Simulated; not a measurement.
# CH5FNSTa: single points with varied inputs

How do the results and run time of CH5FNSTa respond when the settings are drawn wide?

Computed with an electronic-structure code, Gaussian basis. Level: the settings change from run to run.

## Step 1: The relaxed structure

An earlier PBE0-D4 in a triple-zeta def2 set relaxation fixed the geometry. Ta takes a core potential in def2 sets; no spin-orbit term is included.

SMILES `[CH3][Ta]([NH2])([F])=[S]`, 10 atoms, charge 0, spin multiplicity 1.

Atoms are counted from 1 here; the program's logs count them from 0.

Bond lengths: C1–Ta2 2.145 Å, C1–H6 1.093 Å, C1–H7 1.097 Å, C1–H8 1.096 Å, Ta2–N3 1.955 Å, Ta2–F4 1.877 Å, Ta2–S5 2.160 Å, N3–H9 1.009 Å, N3–H10 1.012 Å. Angles: Ta2–C1–H6 111.9°, Ta2–C1–H7 110.4°, Ta2–C1–H8 109.6°, H6–C1–H7 108.5°, H6–C1–H8 107.9°, H7–C1–H8 108.5°, C1–Ta2–N3 105.7°, C1–Ta2–F4 106.6°, C1–Ta2–S5 105.7°, N3–Ta2–F4 114.8°, N3–Ta2–S5 107.9°, F4–Ta2–S5 115.3°, Ta2–N3–H9 126.0°, Ta2–N3–H10 123.4°, H9–N3–H10 110.4°.

## Step 2: B2PLYP/def2-TZVPD

File in.yaml:

```yaml
crystal:
  periodic: [false, false, false]
  atoms:
    - {symbol: C, position_ang: [-1.299390, -0.828121, -0.204978]}
    - {symbol: Ta, position_ang: [0.294357, 0.573447, -0.514552]}
    - {symbol: N, position_ang: [1.548859, 0.282890, 0.956273]}
    - {symbol: F, position_ang: [0.990426, 0.224736, -2.222861]}
    - {symbol: S, position_ang: [-0.588049, 2.528111, -0.259230]}
    - {symbol: H, position_ang: [-1.793201, -0.678691, 0.758139]}
    - {symbol: H, position_ang: [-0.917139, -1.855302, -0.245116]}
    - {symbol: H, position_ang: [-2.052569, -0.707452, -0.991457]}
    - {symbol: H, position_ang: [1.717600, 0.914659, 1.725333]}
    - {symbol: H, position_ang: [2.182006, -0.505277, 1.001448]}
basis:
  gaussian: {orbitals: def2-TZVPD}
hamiltonian: {xc: {name: B2PLYP}}
output: {forces: true}
```

The run is started by

```sh
$ dft run in.yaml --threads 4 --pin off --events-out ev --progress --plain --max-ram 10444MiB
```

What it wrote, shortened:

```text
Functional definition: B2PLYP
  name "B2PLYP"
  cite "Grimme, J. Chem. Phys. 124, 034108 (2006) doi:10.1063/1.2148954"
  cite "Becke, Phys. Rev. A 38, 3098 (1988) doi:10.1103/PhysRevA.38.3098"
  cite "Lee, Yang & Parr, Phys. Rev. B 37, 785 (1988) doi:10.1103/PhysRevB.37.785"
[...]
1763 factors; integrals over basis functions are off by at most 9.7e-4 eV
[...]
mean field -17699.11720016 eV, -650.4305602132 hartree, gradient 4.1e-6 eV, S^2 0.000000; 0 other end points of the search recorded, 0 dependent functions left out
8 core orbitals not correlated: weight in the atoms' cores, before any rotation towards them, 1.000 or more for the frozen orbitals, at most 0.000 for the correlated occupied ones
reference -17699.11741098 eV, -650.4305679607 hartree; 20, 20 occupied and 220, 220 virtual orbitals, 1763 factors
second order -39.39621324 eV of doubles, -0.00000000 eV of singles
[...]
Total energy: -17709.75438855 eV, -650.8214696766 hartree
Atom 0 at    -1.299390    -0.828121    -0.204978 Å, force    -0.251512    -0.189327     0.050357 eV/Å
Atom 1 at     0.294357     0.573447    -0.514552 Å, force     0.017784    -0.245672    -0.032773 eV/Å
Atom 2 at     1.548859     0.282890     0.956273 Å, force     0.193186     0.003535     0.275246 eV/Å
Atom 3 at     0.990426     0.224736    -2.222861 Å, force     0.166078    -0.076744    -0.453433 eV/Å
Atom 4 at    -0.588049     2.528111    -0.259230 Å, force    -0.237563     0.535412     0.074954 eV/Å
Atom 5 at    -1.793201    -0.678691     0.758139 Å, force     0.006119    -0.022258    -0.039625 eV/Å
Atom 6 at    -0.917139    -1.855302    -0.245116 Å, force    -0.015057     0.044298    -0.000242 eV/Å
Atom 7 at    -2.052569    -0.707452    -0.991457 Å, force     0.022122    -0.015165     0.030619 eV/Å
Atom 8 at     1.717600     0.914659     1.725333 Å, force     0.046237     0.022942     0.075699 eV/Å
Atom 9 at     2.182006    -0.505277     1.001448 Å, force     0.052605    -0.057020     0.019198 eV/Å
Dipole moment:     0.367618    -0.558359     0.401182 e Å
```

Wall time 25 s (4 threads of Arm Neoverse V1, shared host); peak memory 0.94 GiB.

Largest force 0.591 eV/Å, dipole 3.74 D.

## Step 3: CAM-B3LYP/ANO-RCC-VTZP

Set apart from the defaults: charge +1, multiplicity 2, D3(BJ) dispersion, the search for lower states set to full.

Edit in.yaml of step 2 so:

```diff
@@ -14,4 +14,7 @@
 basis:
-  gaussian: {orbitals: def2-TZVPD}
-hamiltonian: {xc: {name: B2PLYP}}
+  gaussian: {orbitals: ANO-RCC-VTZP}
+total_charge: 1
+magnetization: {spin_polarized: true, initial_magnetization: 1}
+hamiltonian: {xc: {name: CAM-B3LYP}, dispersion: d3bj}
+scf: {lower_state_search: full}
 output: {forces: true}
```

Launched as before.

What it wrote, shortened:

```text
Functional definition: CAM-B3LYP
  name "CAM-B3LYP"
  cite "Yanai, Tew & Handy, Chem. Phys. Lett. 393, 51 (2004) doi:10.1016/j.cplett.2004.06.011"
  cite "Iikura, Tsuneda, Yanai & Hirao, J. Chem. Phys. 115, 3540 (2001) doi:10.1063/1.1383587"
  cite "Becke, Phys. Rev. A 38, 3098 (1988) doi:10.1103/PhysRevA.38.3098"
  cite "Lee, Yang & Parr, Phys. Rev. B 37, 785 (1988) doi:10.1103/PhysRevB.37.785"
  cite "Vosko, Wilk & Nusair, Can. J. Phys. 58, 1200 (1980) doi:10.1139/p80-159"
[...]
  # Exact exchange under (alpha + beta erf(omega r))/r, Becke's under what is left of 1/r.
[...]
2509 factors; their error is unknown
468 factors; integrals over basis functions are off by at most 2.5e-5 eV
[...]
mean field -440904.66652925 eV, -16202.9476390331 hartree, gradient 4.1e-6 eV, S^2 0.754845; 14 other end points of the search recorded, 0 dependent functions left out
[...]
Relativity: scalar
Atom 0 at    -1.299390    -0.828121    -0.204978 Å, force     0.537080     0.394112    -0.127840 eV/Å
Atom 1 at     0.294357     0.573447    -0.514552 Å, force     2.154911    -4.117882    -0.861734 eV/Å
Atom 2 at     1.548859     0.282890     0.956273 Å, force    -1.028995     0.188645    -1.183882 eV/Å
Atom 3 at     0.990426     0.224736    -2.222861 Å, force    -0.651443     0.358220     1.634298 eV/Å
Atom 4 at    -0.588049     2.528111    -0.259230 Å, force    -1.353297     3.044425     0.333001 eV/Å
Atom 5 at    -1.793201    -0.678691     0.758139 Å, force     0.108521     0.012980     0.059757 eV/Å
Atom 6 at    -0.917139    -1.855302    -0.245116 Å, force    -0.030365     0.128590     0.044244 eV/Å
Atom 7 at    -2.052569    -0.707452    -0.991457 Å, force     0.144508     0.040057    -0.041608 eV/Å
Atom 8 at     1.717600     0.914659     1.725333 Å, force     0.018957     0.048275     0.167070 eV/Å
Atom 9 at     2.182006    -0.505277     1.001448 Å, force     0.100122    -0.097423    -0.023306 eV/Å
Dipole moment:    -0.029939     0.039509     0.629839 e Å
```

Wall time 7.1 min (4 threads of Arm Neoverse V1, shared host); peak memory 4.2 GiB.

Largest force 4.727 eV/Å, ⟨S²⟩ 0.755.

## Step 4: LC-wPBE/def2-mTZVP

This run has charge -1, multiplicity 2, a grid of angular degree 11.

Edit in.yaml of step 3 so:

```diff
@@ -14,7 +14,5 @@
 basis:
-  gaussian: {orbitals: ANO-RCC-VTZP}
-total_charge: 1
+  gaussian: {orbitals: def2-mTZVP, final_grid: {core_spheres: 5, valence_spheres: 4, degree: 11}}
+total_charge: -1
 magnetization: {spin_polarized: true, initial_magnetization: 1}
-hamiltonian: {xc: {name: CAM-B3LYP}, dispersion: d3bj}
-scf: {lower_state_search: full}
-output: {forces: true}
+hamiltonian: {xc: {name: LC-wPBE}}
```

Launched as before.

What it wrote, shortened:

```text
Functional definition: LC-wPBE
  name "LC-wPBE"
  cite "Vydrov & Scuseria, J. Chem. Phys. 125, 234109 (2006) doi:10.1063/1.2409292"
  cite "Heyd & Scuseria, J. Chem. Phys. 120, 7274 (2004) doi:10.1063/1.1668634"
  cite "Ernzerhof & Perdew, J. Chem. Phys. 109, 3313 (1998) doi:10.1063/1.476928"
  cite "Perdew, Burke & Ernzerhof, Phys. Rev. Lett. 77, 3865 (1996) doi:10.1103/PhysRevLett.77.3865"
  parent pbe
[...]
1248 factors; their error is unknown
437 factors; integrals over basis functions are off by at most 1.2e-5 eV
[...]
mean field -17712.97276423 eV, -650.9397428013 hartree, gradient 1.4e-5 eV, S^2 0.754212; 4 other end points of the search recorded, 0 dependent functions left out
reference -17712.97276424 eV, -650.9397428015 hartree; 29, 28 occupied and 101, 102 virtual orbitals, 1248 factors
Total energy: -17712.97276424 eV, -650.9397428015 hartree
```

Run time: 5.5 s. Hardware: 4 threads of Arm Neoverse V1, shared host.

⟨S²⟩ 0.754.

## Step 5: HSE06/def2-SVPD

This run has charge -1, multiplicity 2, coordinates scaled by 1.25, D3(BJ) with three-body dispersion, the search for lower states set to full.

File in.yaml:

```yaml
crystal:
  periodic: [false, false, false]
  atoms:
    - {symbol: C, position_ang: [-1.624238, -1.035151, -0.256223]}
    - {symbol: Ta, position_ang: [0.367946, 0.716809, -0.643190]}
    - {symbol: N, position_ang: [1.936074, 0.353612, 1.195341]}
    - {symbol: F, position_ang: [1.238033, 0.280920, -2.778576]}
    - {symbol: S, position_ang: [-0.735061, 3.160138, -0.324038]}
    - {symbol: H, position_ang: [-2.241502, -0.848364, 0.947674]}
    - {symbol: H, position_ang: [-1.146423, -2.319127, -0.306395]}
    - {symbol: H, position_ang: [-2.565711, -0.884315, -1.239321]}
    - {symbol: H, position_ang: [2.146999, 1.143324, 2.156666]}
    - {symbol: H, position_ang: [2.727508, -0.631596, 1.251811]}
basis:
  gaussian: {orbitals: def2-SVPD}
total_charge: -1
magnetization: {spin_polarized: true, initial_magnetization: 1}
hamiltonian: {xc: {name: HSE06}, dispersion: d3bjatm}
scf: {lower_state_search: full}
```

Launched as before.

What it wrote, shortened:

```text
Functional definition: HSE06
  name "HSE06"
  cite "Heyd, Scuseria & Ernzerhof, J. Chem. Phys. 118, 8207 (2003) doi:10.1063/1.1564060"
  cite "Krukau, Vydrov, Izmaylov & Scuseria, J. Chem. Phys. 125, 224106 (2006) doi:10.1063/1.2404663"
  cite "Heyd & Scuseria, J. Chem. Phys. 120, 7274 (2004) doi:10.1063/1.1668634"
  cite "Ernzerhof & Perdew, J. Chem. Phys. 109, 3313 (1998) doi:10.1063/1.476928"
  cite "Perdew, Burke & Ernzerhof, Phys. Rev. Lett. 77, 3865 (1996) doi:10.1103/PhysRevLett.77.3865"
  parent pbe
[...]
  # The whole range is PBE's own exchange, as in plane waves. The composition of these papers is wPBEh.
[...]
1471 factors; their error is unknown
190 factors; integrals over basis functions are off by at most 7.0e-7 eV
[...]
mean field -17692.01829209 eV, -650.1696801535 hartree, gradient 3.7e-6 eV, S^2 0.841221; 14 other end points of the search recorded, 0 dependent functions left out
reference -17692.01835316 eV, -650.1696823978 hartree; 29, 28 occupied and 136, 137 virtual orbitals, 1471 factors
Total energy: -17692.18485516 eV, -650.1758012337 hartree
```

Run time: 75 s. Hardware: 4 threads of Arm Neoverse V1, shared host; peak memory 0.9 GiB.

⟨S²⟩ 0.841.

## Step 6: HSE06/def2-TZVP

Set apart from the defaults: charge -1, multiplicity 2, a grid of angular degree 23, D4 dispersion, high accuracy.

File in.yaml:

```yaml
crystal:
  periodic: [false, false, false]
  atoms:
    - {symbol: C, position_ang: [-1.299390, -0.828121, -0.204978]}
    - {symbol: Ta, position_ang: [0.294357, 0.573447, -0.514552]}
    - {symbol: N, position_ang: [1.548859, 0.282890, 0.956273]}
    - {symbol: F, position_ang: [0.990426, 0.224736, -2.222861]}
    - {symbol: S, position_ang: [-0.588049, 2.528111, -0.259230]}
    - {symbol: H, position_ang: [-1.793201, -0.678691, 0.758139]}
    - {symbol: H, position_ang: [-0.917139, -1.855302, -0.245116]}
    - {symbol: H, position_ang: [-2.052569, -0.707452, -0.991457]}
    - {symbol: H, position_ang: [1.717600, 0.914659, 1.725333]}
    - {symbol: H, position_ang: [2.182006, -0.505277, 1.001448]}
basis:
  gaussian: {orbitals: def2-TZVP, final_grid: {core_spheres: 8, valence_spheres: 7, degree: 23}}
total_charge: -1
magnetization: {spin_polarized: true, initial_magnetization: 1}
hamiltonian: {xc: {name: HSE06}, dispersion: d4}
accuracy: high
output: {forces: true}
```

Launched as before.

What it wrote:

```text
Functional definition: HSE06
  name "HSE06"
  cite "Heyd, Scuseria & Ernzerhof, J. Chem. Phys. 118, 8207 (2003) doi:10.1063/1.1564060"
  cite "Krukau, Vydrov, Izmaylov & Scuseria, J. Chem. Phys. 125, 224106 (2006) doi:10.1063/1.2404663"
  cite "Heyd & Scuseria, J. Chem. Phys. 120, 7274 (2004) doi:10.1063/1.1668634"
  cite "Ernzerhof & Perdew, J. Chem. Phys. 109, 3313 (1998) doi:10.1063/1.476928"
  cite "Perdew, Burke & Ernzerhof, Phys. Rev. Lett. 77, 3865 (1996) doi:10.1103/PhysRevLett.77.3865"
  parent pbe
  parameter a = 0.25
  parameter omega = 0.11/bohr
  # The whole range is PBE's own exchange, as in plane waves. The composition of these papers is wPBEh.
  exchange = pbe_x - a*pbe_x_sr(omega) + a*exact_x_sr(omega)
  correlation = pbe_c
3597 factors; integrals over basis functions are off by at most 7.5e-7 eV
121 factors; integrals over basis functions are off by at most 2.9e-8 eV
mean field evaluation 1: about -17699.8723 eV, gradient 4.8e1 eV
mean field evaluation 2: about -17674.2870 eV, gradient 8.7e1 eV
mean field evaluation 4: about -17708.9127 eV, gradient 1.1e1 eV
mean field evaluation 8: about -17709.6019 eV, gradient 1.0e0 eV
mean field evaluation 16: about -17709.6918 eV, gradient 3.2e-2 eV
mean field evaluation 32: about -17709.6919 eV, gradient 4.4e-5 eV
mean field evaluation 64: about -17709.1327 eV, gradient 4.1e0 eV
mean field -17709.69189888 eV, -650.8191732235 hartree, gradient 9.5e-8 eV, S^2 0.754267; 6 other end points of the search recorded, 0 dependent functions left out
the calculation of the forces begins
reference -17709.69190496 eV, -650.8191734470 hartree; 29, 28 occupied and 171, 172 virtual orbitals, 3597 factors
Total energy: -17709.90618096 eV, -650.8270479449 hartree
Atom 0 at    -1.299390    -0.828121    -0.204978 Å, force    -0.409242    -0.263955     0.067292 eV/Å
Atom 1 at     0.294357     0.573447    -0.514552 Å, force    -0.411653    -0.986225     0.984220 eV/Å
Atom 2 at     1.548859     0.282890     0.956273 Å, force     0.872192    -0.472742     0.399442 eV/Å
Atom 3 at     0.990426     0.224736    -2.222861 Å, force     1.061390    -0.229476    -2.126021 eV/Å
Atom 4 at    -0.588049     2.528111    -0.259230 Å, force    -0.982358     2.244381     0.111561 eV/Å
Atom 5 at    -1.793201    -0.678691     0.758139 Å, force    -0.181828    -0.141439     0.169687 eV/Å
Atom 6 at    -0.917139    -1.855302    -0.245116 Å, force    -0.019159    -0.153803    -0.003134 eV/Å
Atom 7 at    -2.052569    -0.707452    -0.991457 Å, force    -0.093759    -0.070630    -0.011595 eV/Å
Atom 8 at     1.717600     0.914659     1.725333 Å, force     0.110443     0.152116     0.073278 eV/Å
Atom 9 at     2.182006    -0.505277     1.001448 Å, force     0.053974    -0.078227     0.335270 eV/Å
Dipole moment:     0.582672    -0.798760     0.194909 e Å
```

Wall time 26 s (4 threads of Arm Neoverse V1, shared host); peak memory 1.4 GiB.

Largest force 2.452 eV/Å, ⟨S²⟩ 0.754.

## Step 7: CAM-B3LYP/def2-mTZVPP

Set apart from the defaults: atoms shaken by 0.03 Å, finite nuclei, D3(BJ) dispersion.

File in.yaml:

```yaml
crystal:
  periodic: [false, false, false]
  atoms:
    - {symbol: C, position_ang: [-1.322228, -0.799783, -0.257783]}
    - {symbol: Ta, position_ang: [0.263232, 0.543386, -0.498401]}
    - {symbol: N, position_ang: [1.520692, 0.245630, 0.912086]}
    - {symbol: F, position_ang: [1.002658, 0.243632, -2.236234]}
    - {symbol: S, position_ang: [-0.588390, 2.518800, -0.255729]}
    - {symbol: H, position_ang: [-1.826416, -0.684909, 0.722595]}
    - {symbol: H, position_ang: [-0.938016, -1.791215, -0.224396]}
    - {symbol: H, position_ang: [-2.028151, -0.736840, -0.978861]}
    - {symbol: H, position_ang: [1.737046, 0.923531, 1.699458]}
    - {symbol: H, position_ang: [2.179618, -0.545333, 1.034817]}
basis:
  gaussian: {orbitals: def2-mTZVPP, nuclear_model: gaussian}
hamiltonian: {xc: {name: CAM-B3LYP}, dispersion: d3bj}
output: {forces: true}
```

Same command.

What it wrote, shortened:

```text
Functional definition: CAM-B3LYP
  name "CAM-B3LYP"
  cite "Yanai, Tew & Handy, Chem. Phys. Lett. 393, 51 (2004) doi:10.1016/j.cplett.2004.06.011"
  cite "Iikura, Tsuneda, Yanai & Hirao, J. Chem. Phys. 115, 3540 (2001) doi:10.1063/1.1383587"
  cite "Becke, Phys. Rev. A 38, 3098 (1988) doi:10.1103/PhysRevA.38.3098"
  cite "Lee, Yang & Parr, Phys. Rev. B 37, 785 (1988) doi:10.1103/PhysRevB.37.785"
  cite "Vosko, Wilk & Nusair, Can. J. Phys. 58, 1200 (1980) doi:10.1139/p80-159"
[...]
  # Exact exchange under (alpha + beta erf(omega r))/r, Becke's under what is left of 1/r.
[...]
1516 factors; integrals over basis functions are off by at most 1.3e-3 eV
426 factors; integrals over basis functions are off by at most 1.4e-5 eV
[...]
mean field -17715.96934401 eV, -651.0498650772 hartree, gradient 4.1e-5 eV, S^2 0.000000; 0 other end points of the search recorded, 0 dependent functions left out
[...]
Atom 0 at    -1.322228    -0.799783    -0.257783 Å, force     1.021777    -0.121389     3.298744 eV/Å
Atom 1 at     0.263232     0.543386    -0.498401 Å, force     0.227543     0.966251    -2.007466 eV/Å
Atom 2 at     1.520692     0.245630     0.912086 Å, force     2.055513     0.256710     2.972720 eV/Å
Atom 3 at     1.002658     0.243632    -2.236234 Å, force    -0.256461    -0.019695     0.545464 eV/Å
Atom 4 at    -0.588390     2.518800    -0.255729 Å, force    -0.047546     0.121329     0.101969 eV/Å
Atom 5 at    -1.826416    -0.684909     0.722595 Å, force     0.150712     0.179779    -0.424317 eV/Å
Atom 6 at    -0.938016    -1.791215    -0.224396 Å, force     0.467329    -1.160650    -0.186202 eV/Å
Atom 7 at    -2.028151    -0.736840    -0.978861 Å, force    -2.370825     0.265277    -2.480263 eV/Å
Atom 8 at     1.737046     0.923531     1.699458 Å, force    -0.522403    -1.074051    -1.447562 eV/Å
Atom 9 at     2.179618    -0.545333     1.034817 Å, force    -0.725640     0.586439    -0.373088 eV/Å
Dipole moment:     0.382506    -0.668619     0.512142 e Å
```

Run time: 4.1 s. Hardware: 4 threads of Arm Neoverse V1, shared host.

Largest force 3.623 eV/Å, dipole 4.44 D.

## Step 8: All runs side by side

| level | charge | multiplicity | geometry | functions | energy (eV) | time |
| --- | --- | --- | --- | --- | --- | --- |
| B2PLYP/def2-TZVPD | 0 | 1 | relaxed | 248 | -17709.754 | 25 s |
| CAM-B3LYP/ANO-RCC-VTZP | 1 | 2 | relaxed | 298 | -440904.888 | 7.1 min |
| LC-wPBE/def2-mTZVP | -1 | 2 | relaxed | 130 | -17712.973 | 5.5 s |
| HSE06/def2-SVPD | -1 | 2 | scaled | 165 | -17692.185 | 75 s |
| HSE06/def2-TZVP | -1 | 2 | relaxed | 200 | -17709.906 | 26 s |
| CAM-B3LYP/def2-mTZVPP | 0 | 1 | shaken | 155 | -17716.191 | 4.1 s |

## Step 9: Results

| quantity | value |
| --- | --- |
| runs | 6 |
| quickest | CAM-B3LYP/def2-mTZVPP, 4.1 s |
| slowest | CAM-B3LYP/ANO-RCC-VTZP, 7.1 min |

In words: The runs differ in state or geometry as well as level, so their energies can't be set against each other. Run time spans a factor of 105, from CAM-B3LYP/def2-mTZVPP to CAM-B3LYP/ANO-RCC-VTZP. The jobs differ in tasks and options as well as level. At the PBE0-D4/def2-TZVP geometry and in the same state, the sound runs without point charges leave forces up to 0.59 eV/Å (B2PLYP/def2-TZVPD), against 3.6 eV/Å where the atoms were moved.
